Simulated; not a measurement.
# BaTiO3 (P4mm): equation of state, part 2 of 4

Aim: the bulk modulus of BaTiO3 (P4mm) from energies at several volumes around the relaxed one, with shape and atoms relaxed at each.

DFT PBE, scalar-relativistic, plane waves, PAW. The steps go on from the part before.

**3. Scaling the volume by 1.020**

The COD entry's cell or inner coordinates are ideal or old and differ from later refinements, so a difference from it is no clean test against experiment.

input.yaml

```yaml
crystal:
  lattice:
    - [3.9944551993, 0.0, 0.0]
    - [0.0, 3.9944551993, 0.0]
    - [0.0, 0.0, 4.2968421378]
  atoms:
    - { symbol: Ba, position: [0.0, 0.0, -0.0182695213] }
    - { symbol: Ti, position: [0.5, 0.5, 0.4675609016], spin: 0.05 }
    - { symbol: O, position: [0.5, 0.5, 0.0479427261] }
    - { symbol: O, position: [0.5, 0.0, 0.5228829468] }
    - { symbol: O, position: [0.0, 0.5, 0.5228829468] }
basis:
  ecutwfc: 300
  ecutrho_ratio: 4
kpoints:
  mp_grid: { grid: [4, 4, 4] }
hamiltonian:
  xc: pbe
scf:
  occupations: { method: gaussian, width: 0.05 }
output:
  forces: true
  stress: true
  eigenvalues: true
  populations: true
magnetization:
  spin_polarized: true
relax:
  f_tol: 0.01
  max_steps: 40
  cell: { stress_tol: 0.1, fix: [volume] }
```

Launch:

```console
$ dft run input.yaml --threads 1 --pin off --max-ram 2560MiB --backend cpu --events-out ev --progress --plain --runs-dir out
```

The log of the run:

```text
Warning: basis.ecutwfc = 300 eV is below the records' recommended 420 eV, and the density's cutoff is lower with it unless basis.ecutrho_ratio is high enough to keep the records' density cutoff: compare with a run at a higher cutoff
Warning: basis.ecutrho_ratio = 4 (ecutrho = 1200 eV) is below the records' recommended 1680 eV
Warning: RAYON_NUM_THREADS=1 ignored (pool sized by the plan → 1); use --threads N
Engine: dft, aarch64-unknown-linux-gnu
Pseudopotentials: kind: paw
Pseudopotential: Ba, paw, valence charge 10, recommended cutoff 420 eV (normal), Ba.paw
Pseudopotential: Ti, paw, valence charge 12, recommended cutoff 420 eV (normal), Ti.paw
Pseudopotential: O, paw, valence charge 6, recommended cutoff 420 eV (normal), O.paw
Functional definition: PBE
  parameter kappa = 0.804
  parameter beta = 0.06672455060314922
  exchange = pbe_x(kappa = kappa, mu = beta*pi^2/3)
  correlation = pbe_c(beta = beta)
Crystal: 5 atoms, lattice volume = 68.559 Å³
Basis set: ecut = 300 eV, 797 PW (Γ), exchange–correlation on 48×48×50 points (8 copies of the dense FFT grid, shifted against one another)
Bands: 26, of which v1, the nominal top of the filled ones, is band 20 counted from 1 (19 counted from 0)
Symmetry: 8 space group operations
Space group: P4mm (ITA 99), of the structure as read, at distance tolerance 4.1e-5 Å
Magnetic group: BNS 99.163 (UNI 823), of the structure as read, at distance tolerance 4.1e-5 Å
k-points: 18 of 64 (time reversal used)
Non-local potential: Ba, projectors of the file, l = 0: 3, l = 1: 2, l = 2: 2, l = 3: 2
Non-local potential: Ti, projectors of the file, l = 0: 3, l = 1: 2, l = 2: 3, l = 3: 1
Non-local potential: O, projectors of the file, l = 0: 2, l = 1: 2, l = 2: 1
PAW form: soft (Blöchl's): semilocal exchange-correlation on the pseudo side does not see the compensation charge
PAW one-centre angular grid: Ba, 194 points (default); XC on 64 Gauss nodes
PAW one-centre angular grid: Ti, 590 points (default); XC on 64 Gauss nodes
PAW one-centre angular grid: O, 110 points (default); XC on 64 Gauss nodes
Initial density: superposition of atomic densities (chi_scale 0.1, normalization cell, long waves kept (reshape's long-wave potential 0.00 eV rms))
Starting moments: Σ|m| = 0.05 μB on 1 of 5 sites
Initial wavefunctions: pseudopotential atomic-orbital guess
Functional: x = pbe(κ = 0.804, μ = 0.2195149727645171), c = pbe(β = 0.06672455060314922)
SCF iter   1: F=—  HF=-10158.953238 eV  |F-HF|=—  |Δ(HF+E_count)|=         —  Δρ=2.97e-2 (↑2.97e-2 ↓2.88e-2)  dr2=2.03e0  dr2_m=7.88e-4  M=0.000 μB ∫|m|=0.021 μB  β_m=0.30  ethr=3.10e-3  ⟨swp⟩=6.7  Hψ=4777  notcnv=0
Mixer restart at iter 1: flushing history
preconditioner: auto → Resta (q_TF=auto, 2.494 Å⁻¹)  ε∞=5.3  [insulator: Δε(μ)=2.115 eV  Ē_g=11.832 eV  σ=0.050 eV  W_gap=1.00  n_scr=18 (ndim 8)  ℏωp=24.6 eV  f_vac=0.000  D(μ)=0.00/eV (n_scr^D=0)  ε∞_Penn≈5.3]
spin=Collinear: Resta preconditioning applied to the charge; magnetization (m = ρ↑ − ρ↓) channel mixes plain (no charge-response kernel on spin).
SCF iter   2: F=—  HF=-10158.386301 eV  |F-HF|=—  |Δ(HF+E_count)|=   5.67e-1  Δρ=1.94e-2 (↑1.94e-2 ↓1.89e-2)  dr2=9.64e-1  dr2_m=4.22e-4  M=0.000 μB ∫|m|=0.018 μB  β_m=0.59  ethr=3.10e-3  ⟨swp⟩=2.0  Hψ=1376  notcnv=0  defer=64
SCF iter   3: F=—  HF=-10158.032543 eV  |F-HF|=—  |Δ(HF+E_count)|=   3.54e-1  Δρ=6.23e-3 (↑5.99e-3 ↓6.23e-3)  dr2=9.44e-2  dr2_m=2.43e-5  M=0.000 μB ∫|m|=0.009 μB  β_m=0.66  ethr=2.41e-3  ⟨swp⟩=2.8  Hψ=1804  notcnv=0  defer=64
SCF iter   4: F=—  HF=-10158.060470 eV  |F-HF|=—  |Δ(HF+E_count)|=         —  Δρ=2.56e-3 (↑2.56e-3 ↓2.47e-3)  dr2=1.63e-2  dr2_m=1.56e-5  M=0.000 μB ∫|m|=0.003 μB  β_m=0.66  ethr=2.36e-4  ⟨swp⟩=3.1  Hψ=1883  notcnv=0  defer=64
Mixer restart at iter 4: flushing history
SCF iter   5: F=—  HF=-10158.061341 eV  |F-HF|=—  |Δ(HF+E_count)|=   8.71e-4  Δρ=1.51e-3 (↑1.42e-3 ↓1.51e-3)  dr2=5.74e-3  dr2_m=3.76e-6  M=0.000 μB ∫|m|=0.002 μB  β_m=0.70  ethr=4.08e-5  ⟨swp⟩=2.1  Hψ=1679  notcnv=0  defer=64
SCF iter   6: F=—  HF=-10158.062624 eV  |F-HF|=—  |Δ(HF+E_count)|=   1.28e-3  Δρ=8.88e-4 (↑8.88e-4 ↓8.55e-4)  dr2=1.92e-3  dr2_m=9.09e-7  M=0.000 μB ∫|m|=0.001 μB  β_m=0.71  ethr=1.44e-5  ⟨swp⟩=2.0  Hψ=1557  notcnv=0  defer=64
SCF iter   7: F=—  HF=-10158.063019 eV  |F-HF|=—  |Δ(HF+E_count)|=   3.95e-4  Δρ=2.46e-4 (↑2.46e-4 ↓2.46e-4)  dr2=1.53e-4  dr2_m=1.55e-8  M=0.000 μB ∫|m|=0.000 μB  β_m=0.64  ethr=4.80e-6  ⟨swp⟩=2.0  Hψ=1487  notcnv=0  defer=64
SCF iter   8: F=—  HF=-10158.063036 eV  |F-HF|=—  |Δ(HF+E_count)|=   1.76e-5  Δρ=8.75e-5 (↑8.42e-5 ↓8.75e-5)  dr2=1.69e-5  dr2_m=9.24e-9  M=0.000 μB ∫|m|=0.000 μB  β_m=0.81  ethr=3.82e-7  ⟨swp⟩=2.0  Hψ=1432  notcnv=0  defer=64
SCF iter   9: F=—  HF=-10158.063096 eV  |F-HF|=—  |Δ(HF+E_count)|=   6.00e-5  Δρ=2.37e-5 (↑2.35e-5 ↓2.37e-5)  dr2=7.23e-7  dr2_m=1.61e-10  M=0.000 μB ∫|m|=0.000 μB  β_m=0.91  ethr=4.22e-8  ⟨swp⟩=2.0  Hψ=1656  notcnv=0  defer=64
SCF iter  10: F=—  HF=-10158.063097 eV  |F-HF|=—  |Δ(HF+E_count)|=   8.85e-7  Δρ=5.53e-6 (↑5.53e-6 ↓5.48e-6)  dr2=9.76e-8  dr2_m=5.23e-12  M=0.000 μB ∫|m|=0.000 μB  β_m=0.93  ethr=1.81e-9  ⟨swp⟩=2.0  Hψ=1375  notcnv=0  defer=64
SCF iter  11: F=-10158.063097 eV  HF=-10158.063097 eV  |F-HF|=3.48e-9  |Δ(HF+E_count)|=   5.12e-8  Δρ=1.65e-6 (↑1.65e-6 ↓1.63e-6)  dr2=8.27e-9  dr2_m=1.11e-12  M=0.000 μB ∫|m|=0.000 μB  ethr=2.44e-10  ⟨swp⟩=8.0  Hψ=4194  notcnv=0
WARN: the starting moments were not kept: the SCF closed with an absolute magnetisation of 1.2e-6 μB, where they sum to 0.05 μB in size (1 site). That is at most 0.1 of that sum. Measured as dr2_m measures the in/out step, that magnetisation stands 3.6e-13 eV from none, at or under the dr2_threshold of 1.0e-7 eV: it is no larger than a step whose dr2_m would equal this threshold. The system may hold no moment; this SCF shows only that its start led to no more than that. To try another start: raise the starting moments (crystal.atoms[].spin, magnetization.per_species, magnetization.initial_magnetization, or on a non-collinear deck that types none of these the spinor_matrix: blocks that start its atoms; where the total moment is fixed, keep their sum and leave initial_magnetization as it is; typed ones take the place of any that the run laid by itself, positive ones on a crystal's lanthanoids without a Hubbard term where scf.initial_density.shell_occupations: [] is typed) or, if the notice of its spin-set hold's release reads "site moments contracting" or "site moments show no strong build", lengthen the hold (scf.mixing.spin_hold: { on: { confirm: 4 } }). Each may lead to a state that holds a moment. A second SCF, from the converged charge density, with the starting moments and any scf.initial_density.shell_occupations laid on it anew, would have followed, and was not run: the deck does not ask for one (magnetization.retry_lost_moments is false, the default). To let it run, set magnetization.retry_lost_moments: true and run the deck again, where that key's refused combinations let it; where memory then withholds it, that run's warning says so.
SCF 1 converged in 11 iterations: F = -10158.063097 eV  dr2 = 8.27e-9
relax step   1: F+E_penalty+E_count = -10158.06309738 eV  Δ(F+E_penalty+E_count) = +0.000e0 eV  max|allowed force component| = 2.827e-1 eV/Å  Δτ_max = 0.0000 Å  P = -2.880 GPa  Ω = 68.559 Å³  fix = [volume]  reactions: volume -2.880 GPa  (11 SCF iters, dr2 threshold 1.00e-7 eV, accepted)
[... from here on, the SCF cycles and remarks between the steps are left out ...]
relax step   2: F+E_penalty+E_count = -10158.06801885 eV  Δ(F+E_penalty+E_count) = -4.921e-3 eV  max|allowed force component| = 3.191e-1 eV/Å  Δτ_max = 0.0192 Å  P = -2.120 GPa  Ω = 68.559 Å³  energy of the carried Pulay correction = -1.590e-15 eV  fix = [volume]  reactions: volume -2.120 GPa  (8 SCF iters, dr2 threshold 5.00e-7 eV, accepted)
relax step   3: F+E_penalty+E_count = -10158.06943953 eV  Δ(F+E_penalty+E_count) = -1.421e-3 eV  max|allowed force component| = 1.426e-1 eV/Å  Δτ_max = 0.0112 Å  P = -1.834 GPa  Ω = 68.559 Å³  energy of the carried Pulay correction = -1.590e-15 eV  fix = [volume]  reactions: volume -1.834 GPa  (8 SCF iters, dr2 threshold 5.00e-7 eV, accepted)
relax step   4: F+E_penalty+E_count = -10158.07019602 eV  Δ(F+E_penalty+E_count) = -7.565e-4 eV  max|allowed force component| = 7.986e-2 eV/Å  Δτ_max = 0.0055 Å  P = -1.703 GPa  Ω = 68.559 Å³  energy of the carried Pulay correction = -1.590e-15 eV  fix = [volume]  reactions: volume -1.703 GPa  (8 SCF iters, dr2 threshold 5.00e-7 eV, accepted)
relax step   5: F+E_penalty+E_count = -10158.07050323 eV  Δ(F+E_penalty+E_count) = -3.072e-4 eV  max|allowed force component| = 1.021e-2 eV/Å  Δτ_max = 0.0052 Å  P = -1.549 GPa  Ω = 68.559 Å³  energy of the carried Pulay correction = +3.181e-15 eV  fix = [volume]  reactions: volume -1.549 GPa  (8 SCF iters, dr2 threshold 3.99e-7 eV, accepted)
relax step   6: F+E_penalty+E_count = -10158.07051377 eV  Δ(F+E_penalty+E_count) = -1.054e-5 eV  max|allowed force component| = 8.692e-4 eV/Å  Δτ_max = 0.0012 Å  P = -1.551 GPa  Ω = 68.559 Å³  fix = [volume]  reactions: volume -1.551 GPa  (7 SCF iters, dr2 threshold 6.51e-9 eV, accepted)
relax step   7: F+E_penalty+E_count = -10158.06301658 eV  Δ(F+E_penalty+E_count) = +7.497e-3 eV  max|allowed force component| = 1.230e-2 eV/Å  Δτ_max = 0.0000 Å  P = -1.710 GPa  Ω = 68.559 Å³  fix = [volume]  reactions: volume -1.710 GPa  stress off target by 1.04e-1 GPa on what of the cell is left free  SCF on the basis re-selected at this cell (its energy is not comparable with the rows above)  (10 SCF iters)
relax step   8: F+E_penalty+E_count = -10158.06324649 eV  Δ(F+E_penalty+E_count) = -2.299e-4 eV  max|allowed force component| = 2.139e-4 eV/Å  Δτ_max = 0.0007 Å  P = -1.714 GPa  Ω = 68.559 Å³  energy of the carried Pulay correction = +2.157e-4 eV  fix = [volume]  reactions: volume -1.714 GPa  (6 SCF iters, dr2 threshold 2.72e-8 eV, accepted)
relax step   9: F+E_penalty+E_count = -10158.06547645 eV  Δ(F+E_penalty+E_count) = -2.230e-3 eV  max|allowed force component| = 2.389e-3 eV/Å  Δτ_max = 0.0000 Å  P = -1.721 GPa  Ω = 68.559 Å³  fix = [volume]  reactions: volume -1.721 GPa  stress off target by 3.91e-2 GPa on what of the cell is left free  SCF on the basis re-selected at this cell (its energy is not comparable with the rows above)  (7 SCF iters)
basis re-selected at this cell: Δ(F+E_penalty+E_count) = -2.230e-3 eV, ΔP = -0.007 GPa vs the last step (what re-selecting the basis moved, of the pressure what is left beyond the Pulay correction that the steps carried, after the strain that the cell walked since its last selection, with what the two solves' SCF thresholds leave and, on support functions, any second-order correction that the steps lacked; it is no measure of the basis error at this ecutwfc). This SCF's stress stands 3.91e-2 GPa from its target on what of the cell is left free (relax.cell.stress_tol is 1.00e-1 GPa) and its largest allowed force component is 2.39e-3 eV/Å (relax.f_tol is 1.00e-2 eV/Å): within both
SCF converged after 7 iterations
Magnetization: 0.0000 μB (20.0000 up, 20.0000 down)
Absolute magnetization: 0.0000 μB (∫|ρ↑−ρ↓|, with the PAW one-centre terms)
Spin contamination: 0.0000 ħ² per cell (⟨S²⟩ above its minimum at these occupations)
Per-site moments (μB) at R_I (Å): [(-7.304877779348696e-11, 1.151658348620308), (9.721035716722897e-11, 0.73633292019977), (-5.7400197349075014e-11, 0.73633292019977), (1.2985521562542592e-10, 0.8270277532097868), (1.298551199618357e-10, 0.8270277532097868)]
Free energy (F): -10158.065476 eV
Harris-Foulkes:  -10158.065476 eV  (|F-HF|=4.37e-11)
Internal energy: -10158.065476 eV  (E = F + TS)
E sigma→0 (E₀):  -10158.065476 eV
Fermi energy:    10.651337 eV
--- Per-component energies (eV) ---
  E_band       = -177.248690
  E_kinetic    = 977.792080
  E_local      = -2235.012234  (includes V_loc(G=0)·N_el)
  E_nonlocal   = 195.534702
  E_hartree    = 870.397440
  E_xc         = -493.211608
  E_vxc        = -548.256553  (∫ρ·V_xc dr)
  E_paw        = -6742.545704  (= ΣΔE_a)
  E_vpaw       = -308.131326  (= ΣTr[D̂ρ^β])
  E_aug_tail   = 0.029650  (compensation charges beyond the density's cutoff)
  E_ewald      = -2731.049802
  E_smearing   = -0.000000  (= −TS)
  E_closure    = 0.000000  (closes the sum)
  Σ components = -10158.065476   (vs F -10158.065476, Δ=0.00e0)
--- Forces (eV/Å), atoms counted from 1 ---
  atom   1  Ba    -0.00000000    -0.00000000     0.00106302
  atom   2  Ti     0.00000000    -0.00000000     0.00240009
  atom   3  O      0.00000000    -0.00000000    -0.00054232
  atom   4  O     -0.00000000     0.00000000    -0.00143227
  atom   5  O      0.00000000    -0.00000000    -0.00143227
  max |Σ_I F_I| component: 5.63e-5 eV/Å
--- Stress (GPa, compression-positive) ---
       -1.740520      -0.000000       0.000000
       -0.000000      -1.740520      -0.000000
        0.000000      -0.000000      -1.681828
  P = ⅓ Tr σ = -1.7210 GPa (-17.210 kbar)
--- Band table (eV; the first three rows and the last of 36) ---
  k-point 0 ↑: bands = ["-46.9776", "-23.3589", "-23.1615", "-23.1615", "-15.5323", "-7.3943", "-6.8784", "-6.6312", "-0.7300", "-0.6368", "-0.6368", "6.9824", "7.1772", "7.1772", "7.6743", "7.6743", "8.2265", "8.4112", "9.0818", "9.0818", "11.5636", "12.4227", "12.4227", "13.7085", "14.0320", "14.1209"]
[... 3 lines left out ...]
--- Relaxed structure (7 steps of the walk, 7 accepted, 2 SCFs on fresh bases) ---
  F+E_penalty+E_count = -10158.06547645 eV   max|allowed force component| = 2.389e-3 eV/Å   (the final SCF, on the basis selected at the relaxed cell)
  cell:  # Å, volume = 68.5590 Å³
    - [3.9761005118132267, -3.383366483882353e-33, 5.629802881866007e-18]
    - [-3.383366483882353e-33, 3.9761005118132267, -1.6916832419411766e-32]
    - [6.055988374722271e-18, -1.8197464923518937e-32, 4.3366043268402015]
  atoms:
    - { symbol: Ba, position: [-1.0994428691917211e-18, 2.8446899777161026e-34, -0.02353008815845327] }
    - { symbol: Ti, position: [0.49999999999999994, 0.49999999999999994, 0.4646180451439649] }
    - { symbol: O, position: [0.49999999999999994, 0.49999999999999994, 0.05299425634992426] }
    - { symbol: O, position: [0.49999999999999994, -4.869723521175022e-34, 0.524458893332282] }
    - { symbol: O, position: [3.293681505750071e-19, 0.49999999999999994, 0.524458893332282] }
--- Löwdin populations: 5 sites ---
  site symbol       q [e]    m [muB]
     0     Ba      8.2311    -0.0000
     1     Ti     10.8000     0.0000
     2      O      6.8441    -0.0000
     3      O      6.8951     0.0000
     4      O      6.8951     0.0000
  spilling = 0.008363 (of n_electrons = 40.000000)
```

It took 80 s on 1 thread of Arm Neoverse N1, shared host; peak memory 0.35 GiB.

Step by step:

| step | energy from step 1 (meV/atom) | largest force component (eV/Å) | pressure (GPa) | volume (Å³/atom) |
| --- | --- | --- | --- | --- |
| 1 | 0.0 | 0.283 | -2.88 | 13.712 |
| 2 | -1.0 | 0.319 | -2.12 | 13.712 |
| 3 | -1.3 | 0.143 | -1.83 | 13.712 |
| 4 | -1.4 | 0.080 | -1.70 | 13.712 |
| 5 | -1.5 | 0.010 | -1.55 | 13.712 |
| 6 | -1.5 | 0.001 | -1.55 | 13.712 |
| 7 | 0.0 | 0.012 | -1.71 | 13.712 |
| 8 | 0.0 | 0.000 | -1.71 | 13.712 |
| 9 | -0.5 | 0.002 | -1.72 | 13.712 |

Step 1 is the start. Step 7 repeats a cell on a basis chosen anew, so the energy can jump there without a move. Step 9 repeats the geometry before it on a plane-wave basis chosen anew for the final cell, which shifts the energy by -0.4 meV/atom. The run keeps the 8 symmetry operations that it found, so it can't reach a distortion that breaks them.

In short: volume 13.712 Å³/atom, pressure -1.72 GPa, gap on the mesh 1.82 eV, no moment left.

(Continued in part 3 of 4.)
